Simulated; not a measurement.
**WS₂ with one S vacancy: an atom moving towards a vacancy**

A grid of calculations on WS₂ with one S vacancy (11 atoms in the cell, cell charge +2), to see where the energy is lowest and how it rises around there.

Program: an electronic-structure code. Level of theory: DFT LDA+D3(BJ), scalar-relativistic, plane waves, PAW. These are calculated values, not measurements.

8 further runs of the same task are left out: 8 set aside as unsound or not needed.

## (1) The system as given

The structure is trigonal, space group R3m (No. 160). The conventional cell has a = 3.100 Å, b = 3.100 Å, c = 17.125 Å, α = 90.00°, β = 90.00°, γ = 120.00°. Around W (site symmetry 3m) lie 6 S at 2.37 to 2.38 Å. S (site symmetry 3m) is surrounded by 3 W at 2.37 Å. Around S (site symmetry 3m) lie 3 W at 2.38 Å.

Structure file:

```cif
data_structure
_symmetry_space_group_name_H-M 'R3m:H'
_symmetry_Int_Tables_number 160
_cell_length_a 3.0995
_cell_length_b 3.0995
_cell_length_c 17.1248
_cell_angle_alpha 90.000
_cell_angle_beta 90.000
_cell_angle_gamma 120.000
_cell_volume 142.48
loop_
_atom_site_label
_atom_site_type_symbol
_atom_site_symmetry_multiplicity
_atom_site_Wyckoff_symbol
_atom_site_fract_x
_atom_site_fract_y
_atom_site_fract_z
_atom_site_occupancy
W1 W 3 a 0.00000 0.00000 0.00061 1
S1 S 3 a 0.00000 0.00000 0.24283 1
S2 S 3 a 0.33333 0.66667 0.09192 1
```

It is the result of an earlier relaxation at this level (volume 15.83 Å³/atom; gap on the mesh: 0.54 eV).

## (2) S vacancy, atom 9 moved a little way towards it, host rigid

Input file input.yaml:

```yaml
crystal:
  lattice:
    - [3.099543257, -5.3685664014, 0.0]
    - [6.199086514, 0.0, 0.0]
    - [3.099543257, -1.7895221338, 5.708267761]
  atoms:
    - { symbol: W, position: [0.5006136535, 0.0006136535, 0.9981590395] }
    - { symbol: W, position: [0.0006136535, 0.0006136535, 0.9981590395] }
    - { symbol: W, position: [0.5006136535, 0.5006136535, 0.9981590395] }
    - { symbol: W, position: [0.0006136535, 0.5006136535, 0.9981590395] }
    - { symbol: S, position: [0.7428304371, 0.2428304371, 0.2715086887] }
    - { symbol: S, position: [0.2428304371, 0.2428304371, 0.2715086887] }
    - { symbol: S, position: [0.7428304371, 0.7428304371, 0.2715086887] }
    - { symbol: S, position: [0.2428304371, 0.7428304371, 0.2715086887] }
    - { symbol: S, position: [0.5659424361, 0.4438828561, 0.7242322718] }
    - { symbol: S, position: [0.9252559094, 0.9252559094, 0.7242322718] }
    - { symbol: S, position: [0.4252559094, 0.9252559094, 0.7242322718] }
total_charge: 2
basis:
  ecutwfc: 420
kpoints:
  mp_grid: { grid: [6, 6, 6] }
hamiltonian:
  xc: lda
  pseudopotentials: { kind: paw, paw: { folder: soft_1 } }
  dispersion: d3bj
scf:
  occupations: { method: gaussian, width: 0.05 }
output:
  forces: true
  stress: true
  eigenvalues: true
```

Started as:

```sh
$ dft run input.yaml --threads 4 --pin off --max-ram 8192MiB --backend cpu --events-out ev --progress --plain --runs-dir out
```

Log, cut to the lines that bear on the results:

```text
Warning: <dir> the record states the generating functional pbe (its physics header spells it `PBE`), which answers neither for hamiltonian.xc's functional nor for the lda family's — results may be inconsistent (PPs are generated against a specific XC)
[...]
Warning: the engine holds no damping parameters fitted to this dispersion correction and functional, so the run takes those fitted to pbe (hamiltonian.dispersion, under Limitations)
Warning: RAYON_NUM_THREADS=4 ignored (pool sized by the plan → 4); use --threads N
[...]
Pseudopotentials: kind: paw
Pseudopotential: W, paw, valence charge 14, recommended cutoff 420 eV (normal), <dir>
Pseudopotential: S, paw, valence charge 6, recommended cutoff 420 eV (normal), <dir>
Functional definition: SPW92
[...]
Crystal: 11 atoms, lattice volume = 189.972 Å³
Basis set: ecut = 420 eV, 3745 PW (Γ)
Bands: 59, of which v1, the nominal top of the filled ones, is band 48 counted from 1 (47 counted from 0)
Symmetry: 1 space group operations
Space group: P1 (ITA 1), of the structure as read, at distance tolerance 5.7e-5 Å
k-points: 112 of 216 (time reversal used)
[...]
SCF iter   1: F=—  HF=-46650.210422 eV  |F-HF|=—  |Δ(HF+E_count)|=         —  Δρ=8.15e-2  dr2=4.63e1  ethr=3.10e-3  ⟨swp⟩=7.6  Hψ=33400  notcnv=0
[...]
SCF iter  10: F=-46641.449846 eV  HF=-46641.449846 eV  |F-HF|=2.30e-8  |Δ(HF+E_count)|=   6.26e-8  Δρ=5.16e-6  dr2=5.59e-8  ethr=1.04e-10  ⟨swp⟩=13.7  Hψ=39733  notcnv=0
[...]
SCF converged after 10 iterations
Free energy (F): -46641.449846 eV
[...]
E sigma→0 (E₀):  -46641.447235 eV
Entropy (-TS):   -0.005222 eV (-0.475 meV/atom)
Fermi energy:    11.711508 eV
[...]
--- Forces (eV/Å), atoms counted from 1 ---
  atom   1  W      0.37047880    -0.14562727    -0.07729696
  atom   2  W      0.67322219    -0.30335477     0.55386943
  atom   3  W      8.19629455    -1.49029838    12.36254992
  atom   4  W     -0.37797012    -0.03504851     0.37693956
  atom   5  S      0.08547574    -0.41698878    -0.25340791
  atom   6  S      0.26692096     0.35382186    -0.17658629
  atom   7  S     -0.23262723    -0.43989904    -0.59080053
  atom   8  S      0.44369238     0.68923168     0.69070171
[...]
--- Stress (GPa, compression-positive) ---
        6.485484       1.045791      12.184119
        1.045791      -3.487836      -1.679164
       12.184118      -1.679163      16.755903
  P = ⅓ Tr σ = 6.5845 GPa (65.845 kbar)
--- Band table (eV; the first three rows and the last of 112) ---
[...]
```

It took 28 s on 4 threads of Intel Xeon Platinum 8259CL at 2.50GHz (Skylake/Cascade Lake), shared host; peak memory 1.1 GiB.

## (3) Setting up the map

Atoms count from 1 in the order of the input.

An atom moved over a plane that holds its own site and a neighbouring vacancy.

- path of S9 from its site (0) to the vacancy (1), 3.100 Å: 11 values from −0.125 to 1.125
- shift of S9 across the path, along [1 2 0]: 9 values from −0.700 to 0.700 Å

Nothing else is relaxed (all other atoms held at the sites of the perfect crystal). Points are written as (first, second).

Of the runs on the grid, 8 are shown in the steps below; the others differ only in the two coordinates.

## (4) The run at (0.250, −0.350 Å)

Changes to input.yaml since step 2:

```diff
@@ -14,3 +14,3 @@
     - { symbol: S, position: [0.2428304371, 0.7428304371, 0.2715086887] }
-    - { symbol: S, position: [0.5659424361, 0.4438828561, 0.7242322718] }
+    - { symbol: S, position: [0.5828530661, 0.3600615961, 0.7242322718] }
     - { symbol: S, position: [0.9252559094, 0.9252559094, 0.7242322718] }
@@ -32 +32,5 @@
   eigenvalues: true
+  write_density: true
+  write_potential: true
+  elf: true
+  volumetric_format: npy
```

Started as:

```sh
$ dft run input.yaml --threads 4 --pin off --max-ram 8192MiB --backend cpu --events-out ev --progress --plain --runs-dir out
```

Log, cut to the lines that bear on the results:

```text
Warning: <dir> the record states the generating functional pbe (its physics header spells it `PBE`), which answers neither for hamiltonian.xc's functional nor for the lda family's — results may be inconsistent (PPs are generated against a specific XC)
[...]
Warning: the engine holds no damping parameters fitted to this dispersion correction and functional, so the run takes those fitted to pbe (hamiltonian.dispersion, under Limitations)
Warning: RAYON_NUM_THREADS=4 ignored (pool sized by the plan → 4); use --threads N
[...]
[... 4 set-up lines as earlier in the session ...]
[...]
Crystal: 11 atoms, lattice volume = 189.972 Å³
Basis set: ecut = 420 eV, 3745 PW (Γ)
Bands: 59, of which v1, the nominal top of the filled ones, is band 48 counted from 1 (47 counted from 0)
[... 2 set-up lines as earlier in the session ...]
k-points: 112 of 216 (time reversal used)
[...]
SCF iter   1: F=—  HF=-46651.514283 eV  |F-HF|=—  |Δ(HF+E_count)|=         —  Δρ=7.55e-2  dr2=4.22e1  ethr=3.10e-3  ⟨swp⟩=7.8  Hψ=32069  notcnv=0
[...]
SCF iter  11: F=-46643.673696 eV  HF=-46643.673696 eV  |F-HF|=7.39e-9  |Δ(HF+E_count)|=   1.32e-8  Δρ=2.39e-6  dr2=1.46e-8  ethr=1.04e-10  ⟨swp⟩=20.6  Hψ=58380  notcnv=0
[...]
SCF converged after 11 iterations
Free energy (F): -46643.673696 eV
[...]
E sigma→0 (E₀):  -46643.671623 eV
Entropy (-TS):   -0.004146 eV (-0.377 meV/atom)
Fermi energy:    11.712470 eV
[...]
--- Forces (eV/Å), atoms counted from 1 ---
  atom   1  W     -1.54390141    -0.52047686     1.10293122
  atom   2  W      0.71097043    -0.35109568     0.53967693
  atom   3  W      1.92550100    -0.48581148     2.01972428
  atom   4  W     -0.35419694    -0.13191261     0.34519774
  atom   5  S      0.18791240    -0.07933718    -0.45218347
  atom   6  S      0.48250782     0.39555913    -0.10398211
  atom   7  S     -0.36353972    -0.47679280    -0.17088218
  atom   8  S     -0.23427968     0.71977613     0.56428467
[...]
--- Stress (GPa, compression-positive) ---
        2.773978       1.555920       0.996003
        1.555920      -3.669537      -0.163360
        0.996002      -0.163361       4.279132
  P = ⅓ Tr σ = 1.1279 GPa (11.279 kbar)
--- Band table (eV; the first three rows and the last of 112) ---
[...]
```

Wall time 37 s (4 threads of Intel Xeon Platinum 8259CL at 2.50GHz (Skylake/Cascade Lake), shared host); peak memory 1.1 GiB.

Density in a lattice plane of the grid's cell (edges 6.20 and 6.20 Å, at 0.272 of the third edge), which holds S.

Ten even steps from '0' (0.09 e/Å³) to '9' (1.12 e/Å³):
```
111221111001111221111000
124555421101124555421001
136899863111136898863111
136986797311136986797311
014883169621114883169631
002587458741002587458741
000247999741000248999741
000013687631000013677631
000001233321000001234321
000000111111000000111111
111221110000111221111001
124555421101124555421101
136898863111136899863111
136986797411136985797311
014883269621114883169631
002587458741002587469741
000247999741000258999741
000013677631000013678631
000001234321000001234321
000000011111000000011111
```
Columns run along the first of these edges and rows up along the second, over one cell in 24 and 20 even steps from the bottom left corner. Atoms in the plane (fractional): S at (0.74, 0.24), S at (0.24, 0.24), S at (0.74, 0.74), S at (0.24, 0.74).

ELF in the same plane.

Ten even steps from ' ' (0.02) to '@' (0.85):
```
::==++****++==--::::::::::==++****++==::::::::::
==##%%@@@@@@%%##==::::::==##%%%%%%%%%%**==::::::
++%%@@@@####%%@@%%++::::++%%@@@@####%%@@%%++::::
==##@@@@==..--##@@%%==::==##@@@@==..--##@@%%++::
::++%%@@++    ..##@@##--::++%%@@==    ::##@@##--
..::**%%##--  ..++%%%%==..::**%%##--  ..++%%%%==
..  ::**%%%%####%%@@%%++::  ::++%%%%######%%%%++
..    ::++##@@@@@@@@%%++::    ::++##@@@@@@@@%%++
..      ..--**%%%%%%##==..      ..--**%%@@%%##==
....::::::::::--======::....::::::..::--++++==::
--==++****++==::::::::::--==******++==::::::::::
==##%%%%%%%%%%##==::..::==##%%@@%%%%%%##==::::::
++%%@@@@####@@@@%%++::::++%%@@@@####@@@@%%++::::
--##@@@@==..--%%@@%%==::==##@@@@==..--##@@%%++::
::++%%@@++    ::##@@##--::++@@@@++    ::##@@##--
..::**%%%%--    ++%%%%==..::**%%##--  ..++@@%%==
....::**%%%%##**##%%%%++::..::**%%%%##**%%@@%%++
::    ::++%%@@@@@@@@%%++::    ::++%%@@@@@@@@%%++
..      ..--**%%%%%%**==..      ..--**%%%%%%**==
......::....::--==++==::............::--==++==::
```
Columns run along the first of these edges and rows up along the second, over one cell in 24 and 20 even steps from the bottom left corner. Atoms in the plane (fractional): S at (0.74, 0.24), S at (0.24, 0.24), S at (0.74, 0.74), S at (0.24, 0.74).

Both are smooth fields of the valence electrons: close to the nuclei they are not physical.

Maxima of ELF outside the ion cores: 0.95 in the shell around S, 0.8 Å from S; 0.94 beside S, off the lines to its neighbours, 0.8 Å from S; 0.87 on the S–W line, 0.8 Å from S.

## (5) The run at (0.250, 0.000 Å)

Changes to input.yaml since step 4:

```diff
@@ -14,3 +14,3 @@
     - { symbol: S, position: [0.2428304371, 0.7428304371, 0.2715086887] }
-    - { symbol: S, position: [0.5828530661, 0.3600615961, 0.7242322718] }
+    - { symbol: S, position: [0.5502559094, 0.4252559094, 0.7242322718] }
     - { symbol: S, position: [0.9252559094, 0.9252559094, 0.7242322718] }
@@ -32,5 +32 @@
   eigenvalues: true
-  write_density: true
-  write_potential: true
-  elf: true
-  volumetric_format: npy
```

Started as:

```sh
$ dft run input.yaml --threads 4 --pin off --max-ram 8192MiB --backend cpu --events-out ev --progress --plain --runs-dir out
```

Log, cut to the lines that bear on the results:

```text
[...]
SCF converged after 11 iterations
Free energy (F): -46642.988980 eV
[...]
E sigma→0 (E₀):  -46642.985922 eV
Entropy (-TS):   -0.006117 eV (-0.556 meV/atom)
Fermi energy:    11.619449 eV
[...]
--- Forces (eV/Å), atoms counted from 1 ---
  atom   1  W      0.19144795    -0.24644317    -0.14720242
  atom   2  W      0.78718648    -0.38030403     0.47500237
  atom   3  W      5.41598905    -1.48607419     6.99790172
  atom   4  W     -0.35861548    -0.09527392     0.19470733
  atom   5  S      0.10045899    -0.30987608    -0.28988785
  atom   6  S      0.37426670     0.34943850    -0.07772760
  atom   7  S     -0.29823538    -0.46516432    -0.39906543
  atom   8  S      0.19308934     0.67372289     0.60754150
[...]
--- Stress (GPa, compression-positive) ---
        4.316960       0.596529       8.290083
        0.596529      -3.629861      -1.805671
        8.290083      -1.805671       9.205999
  P = ⅓ Tr σ = 3.2977 GPa (32.977 kbar)
--- Band table (eV; the first three rows and the last of 112) ---
[...]
```

Run time: 28 s. Hardware: 4 threads of Intel Xeon Platinum 8259CL at 2.50GHz (Skylake/Cascade Lake), shared host; peak memory 1.1 GiB.

## (6) Grid point (0.500, −0.350 Å)

Changes to input.yaml since step 5:

```diff
@@ -14,3 +14,3 @@
     - { symbol: S, position: [0.2428304371, 0.7428304371, 0.2715086887] }
-    - { symbol: S, position: [0.5502559094, 0.4252559094, 0.7242322718] }
+    - { symbol: S, position: [0.7078530661, 0.3600615961, 0.7242322718] }
     - { symbol: S, position: [0.9252559094, 0.9252559094, 0.7242322718] }
@@ -32 +32,5 @@
   eigenvalues: true
+  write_density: true
+  write_potential: true
+  elf: true
+  volumetric_format: npy
```

Started as:

```sh
$ dft run input.yaml --threads 4 --pin off --max-ram 8192MiB --backend cpu --events-out ev --progress --plain --runs-dir out
```

Log:

```text
[... 38 lines left out ...]
SCF 1 converged in 10 iterations: F = -46642.749885 eV  dr2 = 9.07e-8
SCF converged after 10 iterations
Free energy (F): -46642.749885 eV
Harris-Foulkes:  -46642.749885 eV  (|F-HF|=2.80e-8)
Internal energy: -46642.745784 eV  (E = F + TS)
E sigma→0 (E₀):  -46642.747834 eV
Entropy (-TS):   -0.004101 eV (-0.373 meV/atom)
Fermi energy:    12.006941 eV
--- Per-component energies (eV) ---
  E_band       = -747.933159
  E_kinetic    = 2408.479270
  E_local      = -6077.753896  (includes V_loc(G=0)·N_el)
  E_nonlocal   = 170.375951
  E_hartree    = 2487.053331
  E_xc         = -1663.000012
  E_vxc        = -1483.783093  (∫ρ·V_xc dr)
  E_paw        = -37334.468973  (= ΣΔE_a)
  E_vpaw       = -739.359744  (= ΣTr[D̂ρ^β])
  E_aug_tail   = 0.000593  (compensation charges beyond the density's cutoff)
  E_ewald      = -6630.710672
  E_disp       = -4.926757  (pairwise vdW)
  E_core_change = 2.205381  (= ΣΔE_core)
  E_smearing   = -0.004101  (= −TS)
  E_closure    = -0.000000  (closes the sum)
  E_deformation_potential = 37.378969  (in the stress; not in F)
  Σ components = -46642.749885   (vs F -46642.749885, Δ=0.00e0)
--- Forces (eV/Å), atoms counted from 1 ---
  atom   1  W      0.31463759     0.39354905     0.37588074
  atom   2  W      0.49814227     0.07570962     0.37588074
  atom   3  W      3.03116154     1.75004193     5.97272283
  atom   4  W     -0.36556573    -0.21105947     0.51834991
  atom   5  S      0.37236746     0.09843663    -0.27478584
  atom   6  S      0.27143235     0.27326137    -0.27478584
  atom   7  S     -0.40934593    -0.23633598    -0.38816231
  atom   8  S      0.43872793     0.25329969     0.80858616
  atom   9  S     -2.91514125    -1.68305758    -6.61328357
  atom  10  S     -2.00599782    -1.15816338    -0.25843138
  atom  11  S      0.76953749     0.44429268    -0.24195483
  max |Σ_I F_I| component: 4.41e-5 eV/Å
--- Stress (GPa, compression-positive) ---
        3.144939       4.745120       5.941197
        4.745120      -2.334254       3.430152
        5.941199       3.430153       9.168919
  P = ⅓ Tr σ = 3.3265 GPa (33.265 kbar)
--- Band table (eV; the first three rows and the last of 68) ---
  k-point 0: bands = ["-62.3815", "-62.3669", "-62.3318", "-62.2315", "-27.0711", "-26.8670", "-26.7309", "-26.7215", "-26.6280", "-26.6161", "-26.5333", "-26.5143", "-26.4180", "-26.3973", "-26.3484", "-26.2918", "-3.8656", "-2.0171", "-1.1186", "-0.9765", "-0.9128", "-0.8493", "-0.5999", "4.1646", "4.6958", "4.7217", "5.6306", "6.0196", "6.0244", "6.7671", "7.2071", "7.3011", "7.6019", "8.0854", "8.2384", "8.6921", "8.8042", "9.0203", "9.3537", "9.4279", "9.4696", "9.5766", "10.0978", "10.1171", "10.2494", "10.9818", "11.4705", "11.9312", "12.5960", "12.8414", "13.7026", "14.1299", "14.3593", "14.5069", "14.7148", "14.9315", "14.9842", "15.0416", "15.1474"]
  k-point 1: bands = ["-62.3815", "-62.3669", "-62.3318", "-62.2315", "-27.0711", "-26.8670", "-26.7309", "-26.7215", "-26.6279", "-26.6161", "-26.5333", "-26.5143", "-26.4180", "-26.3973", "-26.3484", "-26.2918", "-3.7929", "-2.1076", "-1.2064", "-1.0428", "-0.8879", "-0.8578", "-0.5008", "4.3123", "4.7493", "4.7797", "5.5306", "5.9311", "6.1413", "6.7407", "7.1477", "7.2038", "7.6122", "8.0834", "8.1300", "8.5965", "8.9210", "9.0248", "9.2491", "9.3206", "9.5491", "9.7321", "10.1748", "10.1983", "10.3952", "10.7200", "11.5336", "12.0593", "12.6398", "12.8949", "13.7440", "14.1044", "14.4079", "14.4791", "14.7283", "14.9196", "14.9757", "15.0548", "15.1343"]
  k-point 2: bands = ["-62.3815", "-62.3669", "-62.3318", "-62.2315", "-27.0711", "-26.8670", "-26.7309", "-26.7215", "-26.6279", "-26.6162", "-26.5332", "-26.5143", "-26.4180", "-26.3973", "-26.3484", "-26.2918", "-3.6118", "-2.3439", "-1.3157", "-1.1182", "-0.8927", "-0.8746", "-0.3398", "4.4701", "4.8125", "5.1639", "5.2890", "5.8312", "6.4464", "6.6964", "6.9814", "7.0267", "7.5872", "7.6925", "8.0825", "8.4658", "9.0013", "9.0291", "9.2113", "9.2922", "9.7082", "9.9086", "10.3032", "10.4014", "10.5411", "10.5865", "11.4102", "12.2780", "12.7302", "12.9626", "13.8637", "14.0391", "14.4051", "14.5298", "14.7637", "14.9027", "14.9685", "15.1243", "15.1416"]
  k-point 67: bands = ["-62.3743", "-62.3732", "-62.3323", "-62.2320", "-27.0094", "-26.7778", "-26.7573", "-26.6883", "-26.6245", "-26.5942", "-26.5327", "-26.5260", "-26.4586", "-26.4253", "-26.3843", "-26.3745", "-3.2556", "-2.0911", "-1.9085", "-1.3152", "-0.9669", "-0.7218", "-0.4874", "4.9715", "5.4429", "5.7227", "5.9521", "6.1762", "6.4383", "6.8947", "6.9738", "7.2316", "7.4465", "7.6269", "7.8872", "8.0516", "8.3852", "8.6723", "8.8224", "9.0552", "9.2775", "9.5945", "9.9342", "10.4761", "10.7620", "10.8827", "10.9926", "11.5218", "12.2241", "12.4126", "12.9027", "13.3583", "13.9319", "14.2373", "14.2967", "14.6164", "14.8281", "15.0014", "15.1387"]
```

Run time: 21 s. Hardware: 4 threads of Intel Xeon Platinum 8259CL at 2.50GHz (Skylake/Cascade Lake), shared host; peak memory 0.92 GiB.

Axes a, b and c in the maps are those of this run's conventional cell (a, b, c = 10.737, 6.199, 6.737 Å).

Density in a lattice plane of the grid's cell (edges 10.74 and 6.74 Å, at 0.250 of the third edge), which holds W and S.

Ten even steps from '0' (0.01 e/Å³) to '9' (5.19 e/Å³):
```
000149820000000039720000
012221112210000011112210
101200110110000000110111
211000111100000000111101
110000110000000000110001
000000000000000000000000
011000000000011000000000
111000000001111000000001
011000000012011000000012
210000011112210000011112
000002793100000002783100
000019991000000019991000
```
Columns run along the first of these edges and rows up along the second, over one cell in 24 and 12 even steps from the bottom left corner. Atoms in the plane (fractional): W at (0.25, 1.00), W at (0.75, 1.00), S at (0.01, 0.27), S at (0.51, 0.27), S at (0.04, 0.72), S at (0.82, 0.72), S at (0.32, 0.72).

ELF in the same plane.

Ten even steps from ' ' (0.01) to '@' (0.94):
```
::==**==++**##====++++==--==++--**##**----++++==
++######==----####**%%**----::..--====####**##--
++  --%%====%%++  ==%%==..      ..++%%++  --**++
**--##++..##%%====%%**..        --%%%%==++##==%%
@@%%--  ..%%@@@@@@++            ::##@@@@%%::++@@
::::==--..--**==        ==####--  --**==    --++
%%@@@@##..            **@@@@@@##..            ::
++==%%**      ......++@@**==%%**      ..  ..==%%
  ==##::  ....::..--%%++  ==##::    ..::..==%%++
####==........--::==%%****##==......::--::++%%**
++==::::..==####**::++++++------..--####++--++++
------::--**  **--..::::--==**====**  **--....::
```
Columns run along the first of these edges and rows up along the second, over one cell in 24 and 12 even steps from the bottom left corner. Atoms in the plane (fractional): W at (0.25, 1.00), W at (0.75, 1.00), S at (0.01, 0.27), S at (0.51, 0.27), S at (0.04, 0.72), S at (0.82, 0.72), S at (0.32, 0.72).

Both are smooth fields of the valence electrons: close to the nuclei they are not physical.

The highest ELF values outside the cores: 0.95 beside S, off the lines to its neighbours, 0.8 Å from S; 0.95 in the shell around S, 0.8 Å from S; 0.87 on the S–W line, 0.8 Å from S.

(Part 1 of 2 ends here.)
